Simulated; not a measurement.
# C₂H₇ClFNSeTi: a spread of methods and bases

How do the results and run time of C₂H₇ClFNSeTi respond when the settings are drawn wide?

Computed with an electronic-structure code, Gaussian basis. Level: the settings change from run to run.

## Step 1: The relaxed structure

The structure was relaxed beforehand with PBE0-D4 in a triple-zeta def2 set.

SMILES `C[N](C)[Ti]([F])([Cl])[SeH]`, 14 atoms, charge 0, spin multiplicity 1.

Atoms are counted from 1 here; the program's logs count them from 0.

Bond lengths: C1–N2 1.445 Å, C1–H8 1.097 Å, C1–H9 1.096 Å, C1–H10 1.093 Å, N2–C3 1.443 Å, N2–Ti4 1.832 Å, C3–H11 1.097 Å, C3–H12 1.097 Å, C3–H13 1.090 Å, Ti4–F5 1.753 Å, Ti4–Cl6 2.213 Å, Ti4–Se7 2.443 Å, Se7–H14 1.469 Å. Angles: N2–C1–H8 110.5°, N2–C1–H9 110.8°, N2–C1–H10 110.9°, H8–C1–H9 108.6°, H8–C1–H10 108.0°, H9–C1–H10 108.0°, C1–N2–C3 114.9°, C1–N2–Ti4 118.4°, C3–N2–Ti4 126.7°, N2–C3–H11 110.5°, N2–C3–H12 110.6°, N2–C3–H13 110.6°, H11–C3–H12 108.1°, H11–C3–H13 108.4°, H12–C3–H13 108.5°, N2–Ti4–F5 108.4°, N2–Ti4–Cl6 110.6°, N2–Ti4–Se7 104.2° and more.

Coordinates:

```xyz
14

C    -0.2480    0.0224    1.4324
N     0.3196    0.0403    0.1035
C     1.5278   -0.7328   -0.0505
Ti   -0.5403    0.9991   -1.1988
F     0.4922    1.0578   -2.6146
Cl   -1.0909    3.0086   -0.4519
Se   -2.5513   -0.3049   -1.6712
H    -0.5111   -1.0023    1.7235
H     0.4633    0.4222    2.1647
H    -1.1559    0.6290    1.4765
H     1.3398   -1.7890    0.1781
H     2.3073   -0.3709    0.6306
H     1.9005   -0.6623   -1.0727
H    -2.2529   -1.3171   -0.6498
```

## Step 2: r2SCAN/def2-mTZVPP

Options: atoms shaken by 0.08 Å, D3(BJ) dispersion, relativity set to scalar.

in.yaml reads:

```yaml
crystal:
  periodic: [false, false, false]
  atoms:
    - {symbol: C, position_ang: [-0.258737, 0.176229, 1.465749]}
    - {symbol: N, position_ang: [0.315514, 0.039817, 0.237482]}
    - {symbol: C, position_ang: [1.462296, -0.777983, -0.106222]}
    - {symbol: Ti, position_ang: [-0.560539, 1.073376, -1.062996]}
    - {symbol: F, position_ang: [0.596204, 0.875481, -2.723532]}
    - {symbol: Cl, position_ang: [-1.122335, 2.921819, -0.439860]}
    - {symbol: Se, position_ang: [-2.620173, -0.272812, -1.726083]}
    - {symbol: H, position_ang: [-0.491825, -1.079285, 1.773347]}
    - {symbol: H, position_ang: [0.441489, 0.494123, 2.151492]}
    - {symbol: H, position_ang: [-1.145006, 0.560394, 1.361018]}
    - {symbol: H, position_ang: [1.241809, -1.824186, 0.098794]}
    - {symbol: H, position_ang: [2.245941, -0.284366, 0.600422]}
    - {symbol: H, position_ang: [1.876621, -0.625403, -0.950461]}
    - {symbol: H, position_ang: [-2.280292, -1.286663, -0.590201]}
basis:
  gaussian: {orbitals: def2-mTZVPP}
hamiltonian: {xc: {name: r2SCAN}, dispersion: d3bj, pseudopotentials: {relativity: scalar}}
```

Started as:

```console
dft run in.yaml --threads 4 --pin off --events-out ev --progress --plain --max-ram 66560MiB --backend cpu
```

The program printed:

```text
Warning: the engine holds no damping parameters fitted to this dispersion correction and functional, so the run takes those fitted to r2scan beside the three-body term, which d3bj leaves out (hamiltonian.dispersion, under Limitations)
Functional definition: r2SCAN
  name "r2SCAN"
  cite "Furness, Kaplan, Ning, Perdew & Sun, J. Phys. Chem. Lett. 11, 8208 (2020) doi:10.1021/acs.jpclett.0c02405"
  cite "Furness, Kaplan, Ning, Perdew & Sun, J. Phys. Chem. Lett. 11, 9248 (2020) doi:10.1021/acs.jpclett.0c03077"
  parent r2scan
  parameter k0 = 0.174
  parameter k1 = 0.065
  parameter a1 = 4.9479
  exchange = r2scan_x(k0 = k0, k1 = k1, a1 = a1)
  correlation = r2scan_c
2054 factors; their error is unknown
mean field evaluation 1: about -108103.3991 eV, gradient 8.7e1 eV
mean field evaluation 2: about -107599.3623 eV, gradient 5.2e2 eV
mean field evaluation 4: about -108104.0904 eV, gradient 9.6e1 eV
mean field evaluation 8: about -108119.5398 eV, gradient 1.8e0 eV
mean field evaluation 16: about -108119.4937 eV, gradient 1.3e-2 eV
mean field -108119.49368151 eV, -3973.3181067704 hartree, gradient 1.8e-5 eV, S^2 0.000000; 0 other end points of the search recorded, 0 dependent functions left out
reference -108119.49369436 eV, -3973.3181072429 hartree; 54, 54 occupied and 163, 163 virtual orbitals, 2054 factors
Total energy: -108119.62854921 eV, -3973.3230630672 hartree
Relativity: scalar
```

Wall time 27 s (4 threads, shared host).

## Step 3: SPW92/ANO-RCC-VTZP

Options: relativity set to scalar.

in.yaml reads:

```yaml
crystal:
  periodic: [false, false, false]
  atoms:
    - {symbol: C, position_ang: [-0.248035, 0.022380, 1.432434]}
    - {symbol: N, position_ang: [0.319584, 0.040278, 0.103517]}
    - {symbol: C, position_ang: [1.527764, -0.732824, -0.050495]}
    - {symbol: Ti, position_ang: [-0.540298, 0.999119, -1.198755]}
    - {symbol: F, position_ang: [0.492212, 1.057812, -2.614573]}
    - {symbol: Cl, position_ang: [-1.090883, 3.008567, -0.451889]}
    - {symbol: Se, position_ang: [-2.551304, -0.304924, -1.671187]}
    - {symbol: H, position_ang: [-0.511064, -1.002319, 1.723543]}
    - {symbol: H, position_ang: [0.463261, 0.422163, 2.164724]}
    - {symbol: H, position_ang: [-1.155877, 0.629045, 1.476490]}
    - {symbol: H, position_ang: [1.339759, -1.789004, 0.178100]}
    - {symbol: H, position_ang: [2.307341, -0.370886, 0.630599]}
    - {symbol: H, position_ang: [1.900490, -0.662285, -1.072724]}
    - {symbol: H, position_ang: [-2.252941, -1.317143, -0.649775]}
basis:
  gaussian: {orbitals: ANO-RCC-VTZP}
hamiltonian: {xc: {name: SPW92}, pseudopotentials: {relativity: scalar}}
```

Started as:

```console
dft run in.yaml --threads 4 --pin off --events-out ev --progress --plain --max-ram 66560MiB --backend cuda --devices 0, --max-vram 37GiB
```

The program printed:

```text
Functional definition: SPW92
  name "SPW92"
  cite "Dirac, Proc. Camb. Phil. Soc. 26, 376 (1930) doi:10.1017/S0305004100016108"
  cite "Slater, Phys. Rev. 81, 385 (1951) doi:10.1103/PhysRev.81.385"
  cite "Perdew & Wang, Phys. Rev. B 45, 13244 (1992) doi:10.1103/PhysRevB.45.13244"
  exchange = slater_x
  correlation = pw_c
2543 factors; their error is unknown
mean field evaluation 1: about -108062.5151 eV, gradient 9.1e1 eV
mean field evaluation 2: about -107915.7710 eV, gradient 2.3e2 eV
mean field evaluation 4: about -108078.9425 eV, gradient 3.3e1 eV
mean field evaluation 8: about -108081.0788 eV, gradient 2.6e0 eV
mean field evaluation 16: about -108081.0194 eV, gradient 6.5e-3 eV
mean field -108081.01938387 eV, -3971.9042024109 hartree, gradient 6.3e-5 eV, S^2 0.000000; 0 other end points of the search recorded, 0 dependent functions left out
reference -108081.01947144 eV, -3971.9042056294 hartree; 54, 54 occupied and 300, 300 virtual orbitals, 2543 factors
Total energy: -108081.01947144 eV, -3971.9042056294 hartree
Relativity: scalar
```

It took 21 s on 1 × H100 (card shared with other runs) with 4 threads, shared host; peak host memory 1.2 GiB.

## Step 4: B2GP-PLYP/def2-TZVPD

This run has coordinates scaled by 1.05, a point charge of 0.50 e beside it.

in.yaml reads:

```yaml
crystal:
  periodic: [false, false, false]
  atoms:
    - {symbol: C, position_ang: [-0.260437, 0.023499, 1.504056]}
    - {symbol: N, position_ang: [0.335564, 0.042292, 0.108693]}
    - {symbol: C, position_ang: [1.604152, -0.769465, -0.053020]}
    - {symbol: Ti, position_ang: [-0.567313, 1.049075, -1.258692]}
    - {symbol: F, position_ang: [0.516823, 1.110703, -2.745302]}
    - {symbol: Cl, position_ang: [-1.145427, 3.158996, -0.474483]}
    - {symbol: Se, position_ang: [-2.678869, -0.320170, -1.754746]}
    - {symbol: H, position_ang: [-0.536617, -1.052435, 1.809720]}
    - {symbol: H, position_ang: [0.486424, 0.443271, 2.272960]}
    - {symbol: H, position_ang: [-1.213671, 0.660497, 1.550315]}
    - {symbol: H, position_ang: [1.406747, -1.878454, 0.187005]}
    - {symbol: H, position_ang: [2.422708, -0.389430, 0.662129]}
    - {symbol: H, position_ang: [1.995515, -0.695400, -1.126360]}
    - {symbol: H, position_ang: [-2.365588, -1.383000, -0.682264]}
basis:
  gaussian: {orbitals: def2-TZVPD, point_charges: [{charge: 0.50, position_ang: [6.165, -0.917, -0.962]}]}
hamiltonian: {xc: {name: B2GP-PLYP}}
output: {forces: true}
```

Launched as before.

The program printed:

```text
Functional definition: B2GP-PLYP
  name "B2GP-PLYP"
  cite "Karton, Tarnopolsky, Lamère, Schatz & Martin, J. Phys. Chem. A 112, 12868 (2008) doi:10.1021/jp801805p"
  cite "Becke, Phys. Rev. A 38, 3098 (1988) doi:10.1103/PhysRevA.38.3098"
  cite "Lee, Yang & Parr, Phys. Rev. B 37, 785 (1988) doi:10.1103/PhysRevB.37.785"
  parameter a = 0.65
  parameter c = 0.36
  exchange = (1 - a)*b88_x + a*exact_x
  correlation = (1 - c)*lyp_c + c*(mp2_os + mp2_ss)
2556 factors; integrals over basis functions are off by at most 9.1e-4 eV
mean field evaluation 1: about -107329.7623 eV, gradient 6.8e1 eV
mean field evaluation 2: about -107329.8267 eV, gradient 6.8e1 eV
mean field evaluation 4: about -107337.7018 eV, gradient 3.6e1 eV
mean field evaluation 8: about -107339.9562 eV, gradient 7.5e-1 eV
mean field evaluation 16: about -107339.9639 eV, gradient 1.1e-2 eV
mean field evaluation 32: about -107323.9195 eV, gradient 4.8e1 eV
mean field -107339.96391856 eV, -3944.6709163663 hartree, gradient 9.4e-6 eV, S^2 0.000000; 1 other end points of the search recorded, 0 dependent functions left out
23 core orbitals not correlated: weight in the atoms' cores, before any rotation towards them, 1.000 or more for the frozen orbitals, at most 0.000 for the correlated occupied ones
reference -107339.96410093 eV, -3944.6709230682 hartree; 31, 31 occupied and 311, 311 virtual orbitals, 2556 factors
second order -54.15243425 eV of doubles, -0.00000000 eV of singles
the calculation of the forces begins
Total energy: -107359.45897726 eV, -3945.3873465593 hartree
Atom 0 at    -0.260437     0.023499     1.504056 Å, force    -0.044590    -0.057170     0.296043 eV/Å
Atom 1 at     0.335564     0.042292     0.108693 Å, force     0.080079    -0.179576     0.199185 eV/Å
Atom 2 at     1.604152    -0.769465    -0.053020 Å, force     0.066646    -0.122062     0.078108 eV/Å
Atom 3 at    -0.567313     1.049075    -1.258692 Å, force     0.488051    -0.061737    -0.095308 eV/Å
Atom 4 at     0.516823     1.110703    -2.745302 Å, force    -0.961257    -0.126764     1.466075 eV/Å
Atom 5 at    -1.145427     3.158996    -0.474483 Å, force     0.340937    -1.290533    -0.423763 eV/Å
Atom 6 at    -2.678869    -0.320170    -1.754746 Å, force     1.233733    -0.385202     1.233525 eV/Å
Atom 7 at    -0.536617    -1.052435     1.809720 Å, force     0.454010     1.574187    -0.559814 eV/Å
Atom 8 at     0.486424     0.443271     2.272960 Å, force    -1.048552    -0.612087    -1.232173 eV/Å
Atom 9 at    -1.213671     0.660497     1.550315 Å, force     1.478277    -0.933094    -0.207140 eV/Å
Atom 10 at     1.406747    -1.878454     0.187005 Å, force     0.196206     1.682335    -0.331949 eV/Å
Atom 11 at     2.422708    -0.389430     0.662129 Å, force    -1.289484    -0.474089    -0.970889 eV/Å
Atom 12 at     1.995515    -0.695400    -1.126360 Å, force    -0.742315    -0.018026     1.554643 eV/Å
Atom 13 at    -2.365588    -1.383000    -0.682264 Å, force    -0.272524     0.994095    -0.986228 eV/Å
Dipole moment:     0.261234    -0.608008     0.716182 e Å
```

Wall time 19 s (1 × H100 (card shared with other runs) with 4 threads, shared host); peak host memory 2.6 GiB.

Largest force 1.787 eV/Å, dipole 4.68 D.

## Step 5: rPW86-PBE/pcseg-2

This run has the search for lower states set to light.

in.yaml reads:

```yaml
crystal:
  periodic: [false, false, false]
  atoms:
    - {symbol: C, position_ang: [-0.248035, 0.022380, 1.432434]}
    - {symbol: N, position_ang: [0.319584, 0.040278, 0.103517]}
    - {symbol: C, position_ang: [1.527764, -0.732824, -0.050495]}
    - {symbol: Ti, position_ang: [-0.540298, 0.999119, -1.198755]}
    - {symbol: F, position_ang: [0.492212, 1.057812, -2.614573]}
    - {symbol: Cl, position_ang: [-1.090883, 3.008567, -0.451889]}
    - {symbol: Se, position_ang: [-2.551304, -0.304924, -1.671187]}
    - {symbol: H, position_ang: [-0.511064, -1.002319, 1.723543]}
    - {symbol: H, position_ang: [0.463261, 0.422163, 2.164724]}
    - {symbol: H, position_ang: [-1.155877, 0.629045, 1.476490]}
    - {symbol: H, position_ang: [1.339759, -1.789004, 0.178100]}
    - {symbol: H, position_ang: [2.307341, -0.370886, 0.630599]}
    - {symbol: H, position_ang: [1.900490, -0.662285, -1.072724]}
    - {symbol: H, position_ang: [-2.252941, -1.317143, -0.649775]}
basis:
  gaussian: {orbitals: pcseg-2}
hamiltonian: {xc: {name: rPW86-PBE}}
scf: {lower_state_search: light}
output: {forces: true}
```

The command is unchanged.

The program printed:

```text
Functional definition: rPW86-PBE
  name "rPW86-PBE"
  cite "Murray, Lee & Langreth, J. Chem. Theory Comput. 5, 2754 (2009) doi:10.1021/ct900365q"
  cite "Perdew, Burke & Ernzerhof, Phys. Rev. Lett. 77, 3865 (1996) doi:10.1103/PhysRevLett.77.3865"
  parent pbe
  exchange = rpw86_x
  correlation = pbe_c
2068 factors; their error is unknown
mean field evaluation 1: about -107433.8291 eV, gradient 9.7e1 eV
mean field evaluation 2: about -107261.0071 eV, gradient 2.4e2 eV
mean field evaluation 4: about -107447.8574 eV, gradient 6.2e1 eV
mean field evaluation 8: about -107454.6880 eV, gradient 5.7e0 eV
mean field evaluation 16: about -107454.6555 eV, gradient 3.0e-2 eV
mean field -107454.65549877 eV, -3948.8857541982 hartree, gradient 2.9e-5 eV, S^2 0.000000; 0 other end points of the search recorded, 0 dependent functions left out
the calculation of the forces begins
reference -107454.65564133 eV, -3948.8857594373 hartree; 54, 54 occupied and 297, 297 virtual orbitals, 2068 factors
Total energy: -107454.65564133 eV, -3948.8857594373 hartree
Atom 0 at    -0.248035     0.022380     1.432434 Å, force    -0.159384     0.017151     0.379490 eV/Å
Atom 1 at     0.319584     0.040278     0.103517 Å, force     0.256577    -0.271190     0.312782 eV/Å
Atom 2 at     1.527764    -0.732824    -0.050495 Å, force     0.341279    -0.202982    -0.060126 eV/Å
Atom 3 at    -0.540298     0.999119    -1.198755 Å, force    -0.616650     0.327444    -0.039398 eV/Å
Atom 4 at     0.492212     1.057812    -2.614573 Å, force     0.605313     0.043822    -0.853799 eV/Å
Atom 5 at    -1.090883     3.008567    -0.451889 Å, force    -0.138542     0.528561     0.165173 eV/Å
Atom 6 at    -2.551304    -0.304924    -1.671187 Å, force    -0.455538    -0.040229    -0.345384 eV/Å
Atom 7 at    -0.511064    -1.002319     1.723543 Å, force    -0.033319    -0.108590     0.060234 eV/Å
Atom 8 at     0.463261     0.422163     2.164724 Å, force     0.065880     0.033262     0.110320 eV/Å
Atom 9 at    -1.155877     0.629045     1.476490 Å, force    -0.069475     0.039233     0.036380 eV/Å
Atom 10 at     1.339759    -1.789004     0.178100 Å, force     0.012406    -0.125664     0.026675 eV/Å
Atom 11 at     2.307341    -0.370886     0.630599 Å, force     0.110570     0.012837     0.071512 eV/Å
Atom 12 at     1.900490    -0.662285    -1.072724 Å, force     0.053397    -0.010172    -0.083645 eV/Å
Atom 13 at    -2.252941    -1.317143    -0.649775 Å, force     0.027487    -0.243481     0.219785 eV/Å
Dipole moment:     0.429582    -0.529549     0.588656 e Å
```

Run time: 16 s. Hardware: 1 × H100 (card shared with other runs) with 4 threads, shared host.

Largest force 1.048 eV/Å, dipole 4.33 D.

## Step 6: r2SCAN/ANO-RCC-VTZP

This run has charge +1, multiplicity 2, rVV10 dispersion, high accuracy.

in.yaml: that of step 5 with these lines changed.

```diff
@@ -18,5 +18,7 @@
 basis:
-  gaussian: {orbitals: pcseg-2}
-hamiltonian: {xc: {name: rPW86-PBE}}
-scf: {lower_state_search: light}
+  gaussian: {orbitals: ANO-RCC-VTZP}
+total_charge: 1
+magnetization: {spin_polarized: true, initial_magnetization: 1}
+hamiltonian: {xc: {name: r2SCAN}, dispersion: rvv10}
+accuracy: high
 output: {forces: true}
```

Launched as before.

The program printed:

```text
Functional definition: r2SCAN+rVV10
  name "r2SCAN+rVV10"
  cite "Furness, Kaplan, Ning, Perdew & Sun, J. Phys. Chem. Lett. 11, 8208 (2020) doi:10.1021/acs.jpclett.0c02405"
  cite "Furness, Kaplan, Ning, Perdew & Sun, J. Phys. Chem. Lett. 11, 9248 (2020) doi:10.1021/acs.jpclett.0c03077"
  cite "Vydrov & Van Voorhis, J. Chem. Phys. 133, 244103 (2010) doi:10.1063/1.3521275"
  cite "Sabatini, Gorni & de Gironcoli, Phys. Rev. B 87, 041108(R) (2013) doi:10.1103/PhysRevB.87.041108"
  cite "Ning et al., Phys. Rev. B 106, 075422 (2022) doi:10.1103/PhysRevB.106.075422"
  parent "r2scan"
  parameter k0 = 0.174
  parameter k1 = 0.065
  parameter a1 = 4.9479
  exchange = r2scan_x(k0 = k0, k1 = k1, a1 = a1)
  correlation = r2scan_c + rvv10(11.95, 0.0093)
6831 factors; integrals over basis functions are off by at most 4.5e-9 eV
mean field evaluation 1: about -108276.0868 eV, gradient 8.2e1 eV
mean field evaluation 2: about -107906.8999 eV, gradient 2.3e2 eV
mean field evaluation 4: about -108250.7007 eV, gradient 1.3e2 eV
mean field evaluation 8: about -108306.3973 eV, gradient 7.3e0 eV
mean field evaluation 16: about -108306.8602 eV, gradient 7.0e-3 eV
mean field evaluation 32: about -108306.6945 eV, gradient 6.5e-1 eV
mean field -108306.86020592 eV, -3980.2036995409 hartree, gradient 2.4e-8 eV, S^2 0.767554; 6 other end points of the search recorded, 0 dependent functions left out
the calculation of the forces begins
reference -108306.86021453 eV, -3980.2036998575 hartree; 54, 53 occupied and 300, 301 virtual orbitals, 6831 factors
Total energy: -108306.86021453 eV, -3980.2036998575 hartree
Relativity: scalar
Atom 0 at    -0.248035     0.022380     1.432434 Å, force    -0.427942     0.079046     0.096742 eV/Å
Atom 1 at     0.319584     0.040278     0.103517 Å, force     0.688756    -0.859900     0.938736 eV/Å
Atom 2 at     1.527764    -0.732824    -0.050495 Å, force     0.330684    -0.101018    -0.388611 eV/Å
Atom 3 at    -0.540298     0.999119    -1.198755 Å, force     0.561781     2.100432    -1.017851 eV/Å
Atom 4 at     0.492212     1.057812    -2.614573 Å, force    -0.556849    -0.112804     0.570091 eV/Å
Atom 5 at    -1.090883     3.008567    -0.451889 Å, force     0.101261    -0.707361    -0.140548 eV/Å
Atom 6 at    -2.551304    -0.304924    -1.671187 Å, force    -0.564846    -0.608656    -0.483448 eV/Å
Atom 7 at    -0.511064    -1.002319     1.723543 Å, force     0.147159    -0.022519    -0.014652 eV/Å
Atom 8 at     0.463261     0.422163     2.164724 Å, force     0.022551    -0.014774    -0.048515 eV/Å
Atom 9 at    -1.155877     0.629045     1.476490 Å, force     0.020044     0.055341     0.031818 eV/Å
Atom 10 at     1.339759    -1.789004     0.178100 Å, force    -0.036182     0.052592     0.088900 eV/Å
Atom 11 at     2.307341    -0.370886     0.630599 Å, force    -0.094840     0.007077     0.054377 eV/Å
Atom 12 at     1.900490    -0.662285    -1.072724 Å, force    -0.013216     0.006963     0.031500 eV/Å
Atom 13 at    -2.252941    -1.317143    -0.649775 Å, force    -0.178360     0.125581     0.281459 eV/Å
Dipole moment:     0.302302    -0.809168     0.793896 e Å
```

Wall time 3.7 min (1 × H100 (card shared with other runs) with 4 threads, shared host); peak host memory 2.9 GiB.

Largest force 2.401 eV/Å, ⟨S²⟩ 0.768.

## Step 7: BLYP/6-31G*

Set apart from the defaults: the search for lower states set to light.

in.yaml: that of step 6 with these lines changed.

```diff
@@ -18,7 +18,4 @@
 basis:
-  gaussian: {orbitals: ANO-RCC-VTZP}
-total_charge: 1
-magnetization: {spin_polarized: true, initial_magnetization: 1}
-hamiltonian: {xc: {name: r2SCAN}, dispersion: rvv10}
-accuracy: high
-output: {forces: true}
+  gaussian: {orbitals: "6-31G*"}
+hamiltonian: {xc: {name: BLYP}}
+scf: {lower_state_search: light}
```

Started as:

```console
dft run in.yaml --threads 4 --pin off --events-out ev --progress --plain --max-ram 66560MiB --backend cpu
```

The program printed:

```text
Functional definition: BLYP
  name "BLYP"
  cite "Becke, Phys. Rev. A 38, 3098 (1988) doi:10.1103/PhysRevA.38.3098"
  cite "Lee, Yang & Parr, Phys. Rev. B 37, 785 (1988) doi:10.1103/PhysRevB.37.785"
  parameter beta = 0.0042
  parameter a = 0.04918
  parameter b = 0.132
  parameter c = 0.2533
  parameter d = 0.349
  exchange = b88_x(beta = beta)
  correlation = lyp_c(a = a, b = b, c = c, d = d)
1955 factors; their error is unknown
mean field evaluation 1: about -107364.1942 eV, gradient 8.1e1 eV
mean field evaluation 2: about -106981.2028 eV, gradient 4.5e2 eV
mean field evaluation 4: about -107345.7174 eV, gradient 1.3e2 eV
mean field evaluation 8: about -107378.3752 eV, gradient 3.0e0 eV
mean field evaluation 16: about -107378.2708 eV, gradient 1.2e-2 eV
mean field -107378.27084843 eV, -3946.0786700736 hartree, gradient 5.5e-5 eV, S^2 0.000000; 0 other end points of the search recorded, 0 dependent functions left out
reference -107378.27129822 eV, -3946.0786866033 hartree; 54, 54 occupied and 110, 110 virtual orbitals, 1955 factors
Total energy: -107378.27129822 eV, -3946.0786866033 hartree
```

Run time: 6.5 s. Hardware: 4 threads, shared host.

(Continued in part 2 of 2.)

Hardware used for the timed runs behind this: 4 threads (processor not recorded), plus one NVIDIA H100 GPU for 4 of the runs. Some GPUs were shared with other jobs. The program was a development build.
